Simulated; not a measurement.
# CrAu2: one candidate of a structure search, part 3 of 4

Aim: relax a trial structure of CrAu2 and see where it ends.

DFT PBE, scalar-relativistic, plane waves, PAW. Earlier steps stand in the parts before.

## Step 4: Another rough relaxation

The end of the coarse run is made exact in the group found at a tolerance of 0.06 Å and reduced to its primitive cell.

The input, input.yaml:

```yaml
crystal:
  lattice:
    - [2.9527584608, 0.0, 0.0]
    - [-1.4763792304, 2.5571638383, 0.0]
    - [0.0, 0.0, 14.3606623651]
  atoms:
    - { symbol: Cr, position: [0.6666666667, 0.3333333333, 0.0], spin: 3.71 }
    - { symbol: Cr, position: [0.3333333333, 0.6666666667, 0.5], spin: -3.71 }
    - { symbol: Au, position: [0.0, 0.0, 0.1511053534] }
    - { symbol: Au, position: [0.0, 0.0, 0.8488946466] }
    - { symbol: Au, position: [0.0, 0.0, 0.6511060072] }
    - { symbol: Au, position: [0.0, 0.0, 0.3488939928] }
basis:
  ecutwfc: 420
kpoints:
  mp_grid: { grid: [6, 6, 2] }
hamiltonian:
  xc: pbe
scf:
  occupations: { method: gaussian, width: 0.1 }
  lower_state_search: "off"
output:
  forces: true
  stress: true
  eigenvalues: true
  populations: true
magnetization:
  spin_polarized: true
relax:
  adjacent_minimum: "off"
  f_tol: 0.04
  max_steps: 70
  cell: { stress_tol: 0.4 }
```

Started as:

```bash
$ dft run input.yaml --threads 1 --pin off --max-ram 2560MiB --backend cpu --events-out ev --progress --plain --runs-dir out
```

Log:

```text
Warning: RAYON_NUM_THREADS=1 ignored (pool sized by the plan → 1); use --threads N
Engine: dft, aarch64-unknown-linux-gnu
Pseudopotentials: kind: paw
Pseudopotential: Cr, paw, valence charge 14, recommended cutoff 420 eV (normal), Cr.paw
Pseudopotential: Au, paw, valence charge 19, recommended cutoff 420 eV (normal), Au.paw
Functional definition: PBE
  parameter kappa = 0.804
  parameter beta = 0.06672455060314922
  exchange = pbe_x(kappa = kappa, mu = beta*pi^2/3)
  correlation = pbe_c(beta = beta)
Crystal: 6 atoms, lattice volume = 108.433 Å³
Basis set: ecut = 420 eV, 2075 PW (Γ), exchange–correlation on 40×40×192 points (8 copies of the dense FFT grid, shifted against one another)
Bands: 67, of which v1, the nominal top of the filled ones, is band 52 counted from 1 (51 counted from 0)
Symmetry: 12 space group operations
Space group: P-6m2 (ITA 187), of the structure as read, at distance tolerance 4.8e-5 Å
Magnetic group: BNS 194.267 (UNI 1497), of the structure as read, at distance tolerance 4.8e-5 Å
k-points: 14 of 72 (time reversal used)
Non-local potential: Cr, projectors of the file, l = 0: 3, l = 1: 2, l = 2: 3, l = 3: 1
Non-local potential: Au, projectors of the file, l = 0: 3, l = 1: 2, l = 2: 2, l = 3: 1
PAW form: soft (Blöchl's): semilocal exchange-correlation on the pseudo side does not see the compensation charge
PAW one-centre angular grid: Cr, 590 points (default); XC on 64 Gauss nodes
PAW one-centre angular grid: Au, 590 points (default); XC on 64 Gauss nodes
Initial density: superposition of atomic densities (chi_scale 0.1, normalization cell, long waves kept (reshape's long-wave potential 0.38 eV rms))
Starting moments: Σ|m| = 7.42 μB on 2 of 6 sites
Starting magnetic order: antiferromagnet; an inversion exchanges its spin sublattices: spin-degenerate at every k-point
Initial wavefunctions: pseudopotential atomic-orbital guess
Functional: x = pbe(κ = 0.804, μ = 0.2195149727645171), c = pbe(β = 0.06672455060314922)
SCF iter   1: F=—  HF=-59373.223471 eV  |F-HF|=—  |Δ(HF+E_count)|=         —  Δρ=1.67e-1 (↑1.67e-1 ↓1.67e-1)  dr2=3.64e2  dr2_m=1.43e0  M=0.000 μB ∫|m|=5.482 μB  β_m=0.30  ethr=3.10e-3  ⟨swp⟩=6.2  Hψ=6474  notcnv=0  defer=53
preconditioner: auto → Kerker (q_TF=auto, 2.709 Å⁻¹)  [metal: Δε(μ)=0.038 eV  Ē_g=7.231 eV  σ=0.100 eV  W_gap=0.21  n_scr=42 (ndim 8)  ℏωp=26.7 eV  f_vac=0.000  D(μ)=12.93/eV (n_scr^D=188)]
spin=Collinear: Kerker preconditioning applied to the charge; magnetization (m = ρ↑ − ρ↓) channel mixes plain (no charge-response kernel on spin).
SCF iter   2: F=—  HF=-59356.966121 eV  |F-HF|=—  |Δ(HF+E_count)|=    1.63e1  Δρ=1.12e-1 (↑1.12e-1 ↓1.12e-1)  dr2=3.21e1  dr2_m=4.61e0  M=0.000 μB ∫|m|=3.903 μB  β_m=0.30  ethr=3.10e-3  ⟨swp⟩=3.1  Hψ=4010  notcnv=0  defer=182
SCF iter   3: F=—  HF=-59353.094774 eV  |F-HF|=—  |Δ(HF+E_count)|=    3.87e0  Δρ=3.04e-2 (↑3.04e-2 ↓3.04e-2)  dr2=2.69e1  dr2_m=6.36e-2  M=0.000 μB ∫|m|=7.417 μB  β_m=0.30  ethr=3.10e-3  ⟨swp⟩=2.7  Hψ=3589  notcnv=0  defer=194
SCF iter   4: F=—  HF=-59351.091659 eV  |F-HF|=—  |Δ(HF+E_count)|=    2.00e0  Δρ=1.56e-2 (↑1.56e-2 ↓1.56e-2)  dr2=3.84e0  dr2_m=8.19e-2  M=0.000 μB ∫|m|=7.335 μB  β_m=0.30  ethr=3.10e-3  ⟨swp⟩=2.1  Hψ=2935  notcnv=0  defer=198
SCF iter   5: F=—  HF=-59350.719821 eV  |F-HF|=—  |Δ(HF+E_count)|=   3.72e-1  Δρ=1.38e-2 (↑1.38e-2 ↓1.38e-2)  dr2=3.63e-1  dr2_m=1.21e-1  M=-0.001 μB ∫|m|=7.474 μB  β_m=0.30  ethr=3.10e-3  ⟨swp⟩=2.4  Hψ=2808  notcnv=0  defer=198
SCF iter   6: F=—  HF=-59350.661302 eV  |F-HF|=—  |Δ(HF+E_count)|=   5.85e-2  Δρ=9.33e-3 (↑9.33e-3 ↓9.18e-3)  dr2=7.93e-2  dr2_m=7.02e-2  M=0.003 μB ∫|m|=7.540 μB  β_m=0.30  ethr=3.49e-4  ⟨swp⟩=2.4  Hψ=2909  notcnv=0  defer=188
Mixer restart at iter 6: flushing history
spin-set hold released at iteration 6 (the charge has settled, or the pull on large starting moments outlasts its swing): the magnetisation degrees of freedom join the quasi-Newton model from the next iteration; the mixer history was flushed
SCF iter   7: F=—  HF=-59350.678135 eV  |F-HF|=—  |Δ(HF+E_count)|=   1.68e-2  Δρ=9.05e-3 (↑8.66e-3 ↓9.05e-3)  dr2=3.84e-2  dr2_m=6.82e-2  M=-0.006 μB ∫|m|=7.665 μB  β_m=0.65  ethr=7.63e-5  ⟨swp⟩=1.4  Hψ=1713  notcnv=0  defer=188
SCF iter   8: F=—  HF=-59350.706872 eV  |F-HF|=—  |Δ(HF+E_count)|=   2.87e-2  Δρ=5.10e-3 (↑5.10e-3 ↓3.58e-3)  dr2=2.68e-2  dr2_m=1.62e-2  M=0.025 μB ∫|m|=7.763 μB  β_m=0.82  ethr=3.69e-5  ⟨swp⟩=2.0  Hψ=2961  notcnv=0  defer=188
SCF iter   9: F=—  HF=-59350.733420 eV  |F-HF|=—  |Δ(HF+E_count)|=   2.65e-2  Δρ=7.61e-3 (↑7.61e-3 ↓7.00e-3)  dr2=5.09e-1  dr2_m=1.89e-2  M=-0.118 μB ∫|m|=7.856 μB  β_m=0.56  ethr=2.57e-5  ⟨swp⟩=2.0  Hψ=2838  notcnv=0  defer=188  recentre
SCF iter  10: F=—  HF=-59350.721901 eV  |F-HF|=—  |Δ(HF+E_count)|=   1.15e-2  Δρ=1.86e-3 (↑1.86e-3 ↓1.39e-3)  dr2=1.25e-2  dr2_m=1.38e-3  M=0.006 μB ∫|m|=7.914 μB  β_m=0.63  ethr=2.57e-5  ⟨swp⟩=2.0  Hψ=3043  notcnv=0  defer=189
SCF iter  11: F=—  HF=-59350.721642 eV  |F-HF|=—  |Δ(HF+E_count)|=   2.59e-4  Δρ=3.80e-4 (↑3.62e-4 ↓3.80e-4)  dr2=1.12e-3  dr2_m=4.08e-5  M=-0.003 μB ∫|m|=7.913 μB  β_m=0.81  ethr=1.20e-5  ⟨swp⟩=1.3  Hψ=1949  notcnv=0  defer=189
SCF iter  12: F=—  HF=-59350.721663 eV  |F-HF|=—  |Δ(HF+E_count)|=   2.11e-5  Δρ=4.03e-4 (↑2.68e-4 ↓4.03e-4)  dr2=2.41e-4  dr2_m=8.02e-5  M=0.001 μB ∫|m|=7.923 μB  β_m=0.82  ethr=1.08e-6  ⟨swp⟩=2.0  Hψ=2429  notcnv=0  defer=189
SCF iter  13: F=—  HF=-59350.721668 eV  |F-HF|=—  |Δ(HF+E_count)|=   4.95e-6  Δρ=1.32e-4 (↑7.86e-5 ↓1.32e-4)  dr2=2.04e-5  dr2_m=8.73e-6  M=0.000 μB ∫|m|=7.922 μB  β_m=0.91  ethr=2.32e-7  ⟨swp⟩=1.6  Hψ=1755  notcnv=0  defer=189
SCF iter  14: F=—  HF=-59350.721619 eV  |F-HF|=—  |Δ(HF+E_count)|=   4.85e-5  Δρ=3.89e-5 (↑3.65e-5 ↓3.89e-5)  dr2=1.03e-5  dr2_m=3.65e-7  M=-0.000 μB ∫|m|=7.921 μB  β_m=0.94  ethr=1.96e-8  ⟨swp⟩=2.0  Hψ=2454  notcnv=0  defer=189
SCF iter  15: F=—  HF=-59350.721619 eV  |F-HF|=—  |Δ(HF+E_count)|=   3.86e-7  Δρ=2.28e-5 (↑2.28e-5 ↓1.27e-5)  dr2=2.52e-6  dr2_m=9.25e-8  M=0.000 μB ∫|m|=7.920 μB  β_m=0.78  ethr=9.90e-9  ⟨swp⟩=1.1  Hψ=1687  notcnv=0  defer=189
SCF iter  16: F=—  HF=-59350.721619 eV  |F-HF|=—  |Δ(HF+E_count)|=   1.50e-7  Δρ=1.02e-5 (↑3.47e-6 ↓1.02e-5)  dr2=5.13e-7  dr2_m=2.78e-8  M=-0.000 μB ∫|m|=7.920 μB  β_m=0.70  ethr=2.42e-9  ⟨swp⟩=1.6  Hψ=1734  notcnv=0  defer=189
SCF iter  17: F=—  HF=-59350.721619 eV  |F-HF|=—  |Δ(HF+E_count)|=   7.19e-9  Δρ=4.82e-6 (↑1.19e-6 ↓4.82e-6)  dr2=1.05e-7  dr2_m=6.13e-9  M=-0.000 μB ∫|m|=7.920 μB  β_m=0.68  ethr=4.94e-10  ⟨swp⟩=1.0  Hψ=1683  notcnv=0  defer=189
SCF iter  18: F=-59350.721619 eV  HF=-59350.721619 eV  |F-HF|=5.92e-9  |Δ(HF+E_count)|=   1.40e-9  Δρ=1.17e-6 (↑1.17e-6 ↓3.32e-7)  dr2=6.11e-9  dr2_m=3.79e-10  M=-0.000 μB ∫|m|=7.920 μB  ethr=9.62e-11  ⟨swp⟩=10.6  Hψ=6720  notcnv=0
SCF 1 converged in 18 iterations: F = -59350.721619 eV  dr2 = 6.11e-9
relax step   1: F+E_penalty+E_count = -59350.72161865 eV  Δ(F+E_penalty+E_count) = +0.000e0 eV  max|allowed force component| = 5.171e-2 eV/Å  Δτ_max = 0.0000 Å  P = +0.195 GPa  Ω = 108.433 Å³  (18 SCF iters, dr2 threshold 1.00e-7 eV, accepted)
[... 15 lines left out ...]
relax step   2: F+E_penalty+E_count = -59350.72173948 eV  Δ(F+E_penalty+E_count) = -1.208e-4 eV  max|allowed force component| = 4.295e-2 eV/Å  Δτ_max = 0.0094 Å  P = -0.104 GPa  Ω = 108.568 Å³  energy of the carried Pulay correction = -4.161e-5 eV  (7 SCF iters, dr2 threshold 1.67e-7 eV, accepted)
[... 13 lines left out ...]
relax step   3: F+E_penalty+E_count = -59350.72222645 eV  Δ(F+E_penalty+E_count) = -4.870e-4 eV  max|allowed force component| = 8.767e-4 eV/Å  Δτ_max = 0.0041 Å  P = -0.002 GPa  Ω = 108.522 Å³  energy of the carried Pulay correction = -2.750e-5 eV  (7 SCF iters, dr2 threshold 1.15e-7 eV, accepted)
[... 10 lines left out ...]
relax step   4: F+E_penalty+E_count = -59350.72223420 eV  Δ(F+E_penalty+E_count) = -7.754e-6 eV  max|allowed force component| = 8.781e-4 eV/Å  Δτ_max = 0.0000 Å  P = -0.002 GPa  Ω = 108.522 Å³  stress off target by 3.47e-2 GPa  SCF on the basis re-selected at this cell (its energy is not comparable with the rows above)  (4 SCF iters)
basis re-selected at this cell: Δ(F+E_penalty+E_count) = -7.754e-6 eV, ΔP = +0.000 GPa vs the last step (what re-selecting the basis moved, of the pressure what is left beyond the Pulay correction that the steps carried, after the strain that the cell walked since its last selection, with what the two solves' SCF thresholds leave and, on support functions, any second-order correction that the steps lacked; it is no measure of the basis error at this ecutwfc). The dense FFT grid was sized anew with the basis: this SCF ran on 20×20×100 points, the steps before it on 20×20×96, so part of this shift can come from that change (see relax.cell in the input reference). This SCF's stress stands 3.47e-2 GPa from its target on what of the cell is left free (relax.cell.stress_tol is 4.00e-1 GPa) and its largest allowed force component is 8.78e-4 eV/Å (relax.f_tol is 4.00e-2 eV/Å): within both
SCF converged after 4 iterations
Magnetization: 0.0000 μB (52.0000 up, 52.0000 down)
Absolute magnetization: 7.9446 μB (∫|ρ↑−ρ↓|, with the PAW one-centre terms)
Spin contamination: 4.0619 ħ² per cell (⟨S²⟩ above its minimum at these occupations)
Per-site moments (μB) at R_I (Å): [(3.4237254190550064, 1.1406159406067795), (-3.4237244671170703, 1.140615639717974), (0.033522658213859524, 1.1406159406067795), (0.03352265821385982, 1.1406159406067802), (-0.03352286434466858, 1.140615639717974), (-0.0335228643446687, 1.1406156397179743)]
Free energy (F): -59350.722234 eV
Harris-Foulkes:  -59350.722234 eV  (|F-HF|=5.82e-11)
Internal energy: -59350.706634 eV  (E = F + TS)
E sigma→0 (E₀):  -59350.714434 eV
Entropy (-TS):   -0.015600 eV (-2.600 meV/atom)
Fermi energy:    16.529368 eV
--- Per-component energies (eV) ---
  E_band       = -1474.423932
  E_kinetic    = 3098.381434
  E_local      = -10750.880617  (includes V_loc(G=0)·N_el)
  E_nonlocal   = 462.510738
  E_hartree    = 4551.008405
  E_xc         = -1186.876406
  E_vxc        = -1450.931561  (∫ρ·V_xc dr)
  E_paw        = -41223.869799  (= ΣΔE_a)
  E_vpaw       = -1935.525735  (= ΣTr[D̂ρ^β])
  E_aug_tail   = 0.006455  (compensation charges beyond the density's cutoff)
  E_ewald      = -14300.986843
  E_smearing   = -0.015600  (= −TS)
  E_closure    = -0.000000  (closes the sum)
  Σ components = -59350.722234   (vs F -59350.722234, Δ=0.00e0)
--- Forces (eV/Å), atoms counted from 1 ---
  atom   1  Cr     0.00000000     0.00000000     0.00000000
  atom   2  Cr    -0.00000000    -0.00000000     0.00000000
  atom   3  Au    -0.00000000     0.00000000     0.00087650
  atom   4  Au    -0.00000000     0.00000000    -0.00087650
  atom   5  Au     0.00000000    -0.00000000     0.00087808
  atom   6  Au     0.00000000    -0.00000000    -0.00087808
  max |Σ_I F_I| component: 5.78e-18 eV/Å
--- Stress (GPa, compression-positive) ---
       -0.020424      -0.000000       0.000000
        0.000000      -0.020424       0.000000
        0.000000       0.000000       0.034655
  P = ⅓ Tr σ = -0.0021 GPa (-0.021 kbar)
--- Band table (eV; the first three rows and the last of 28) ---
  k-point 0 ↑: bands = ["-88.8175", "-88.8175", "-88.7855", "-88.7855", "-56.0132", "-52.5050", "-40.3586", "-40.3579", "-40.2651", "-40.2644", "-40.1548", "-40.1548", "-40.1548", "-40.1548", "-40.1282", "-40.1282", "-40.1282", "-40.1282", "-27.3354", "-27.3354", "-27.3214", "-23.8728", "-23.8728", "-23.8551", "8.0607", "8.7422", "8.8998", "9.6501", "10.5078", "11.0806", "11.1931", "12.3031", "12.3031", "12.3568", "12.3568", "12.4233", "12.4233", "12.4758", "12.4758", "12.9984", "13.1952", "13.1952", "13.2676", "13.2676", "13.3899", "13.7142", "13.7142", "13.7961", "13.7961", "14.9753", "15.4554", "15.4554", "16.3620", "16.4086", "16.4086", "17.2894", "18.4398", "18.4398", "19.5397", "19.5397", "20.3122", "22.9413", "26.0053", "29.6707", "31.0801", "31.0911", "31.5089"]
[... 3 lines left out ...]
--- Relaxed structure (3 steps of the walk, 3 accepted, 1 SCFs on fresh bases) ---
  F+E_penalty+E_count = -59350.72223420 eV   max|allowed force component| = 8.781e-4 eV/Å   (the final SCF, on the basis selected at the relaxed cell)
  cell:  # Å, volume = 108.5224 Å³
    - [2.9527570379050485, 0.0, 0.0]
    - [-1.4763785189525243, 2.5571626060290624, 0.0]
    - [0.0, 0.0, 14.372529133302688]
  atoms:
    - { symbol: Cr, position: [0.6666666666666667, 0.3333333333333333, -1.0066408219167631e-20] }
    - { symbol: Cr, position: [0.3333333333333333, 0.6666666666666667, 0.5] }
    - { symbol: Au, position: [9.81617148519469e-34, 1.2385146192068276e-33, 0.15147517708471764] }
    - { symbol: Au, position: [8.946507871796157e-34, 1.2385146192068276e-33, 0.8485248229152822] }
    - { symbol: Au, position: [-8.321886319796601e-34, -1.1715678830334855e-33, 0.6514751126248021] }
    - { symbol: Au, position: [-8.321886319796601e-34, -1.1715678830334855e-33, 0.3485248873751978] }
--- Löwdin populations: 6 sites ---
  site symbol       q [e]    m [muB]
     0     Cr     13.9115     3.8306
     1     Cr     13.9115    -3.8306
     2     Au     18.8284     0.0119
     3     Au     18.8284     0.0119
     4     Au     18.8285    -0.0119
     5     Au     18.8285    -0.0119
  spilling = 0.008299 (of n_electrons = 104.000000)
```

It took 71 s on 1 thread of Arm Neoverse V2, shared host; peak memory 0.46 GiB.

Step by step:

```csv
step,E - E(step 1) (eV/cell),largest force component (eV/Å),pressure (GPa),volume (Å³)
1,0.0000,0.0517,0.20,108.43
2,-0.0001,0.0429,-0.10,108.57
3,-0.0006,0.0009,0.00,108.52
4,-0.0006,0.0009,0.00,108.52
```

Step 1 is the start. Step 4 repeats the geometry before it on a plane-wave basis chosen anew for that cell, so its energy need not be comparable with the rows above.

|  | before | after | change |
| --- | --- | --- | --- |
| a (Å) | 2.953 | 2.953 | 0.0 % |
| b (Å) | 2.953 | 2.953 | 0.0 % |
| c (Å) | 14.361 | 14.373 | +0.1 % |
| volume (Å³/atom) | 18.07 | 18.09 | +0.1 % |
| shortest distance (Å) | 2.760 | 2.765 | +0.2 % |
| space group (0.01 Å) | P6_3/mmc | P6_3/mmc | same |

Site by site:

```tsv
atom	moment in the atom's sphere (μB)	Löwdin electrons
Cr1	3.42	13.91
Cr2	-3.42	13.91
Au3	0.03	18.83
Au4	0.03	18.83
Au5	-0.03	18.83
Au6	-0.03	18.83
```

The Löwdin counts miss 0.86 of the 104 electrons, which the atomic orbitals do not span, so they are no charges.

[end of part 3 of 4]
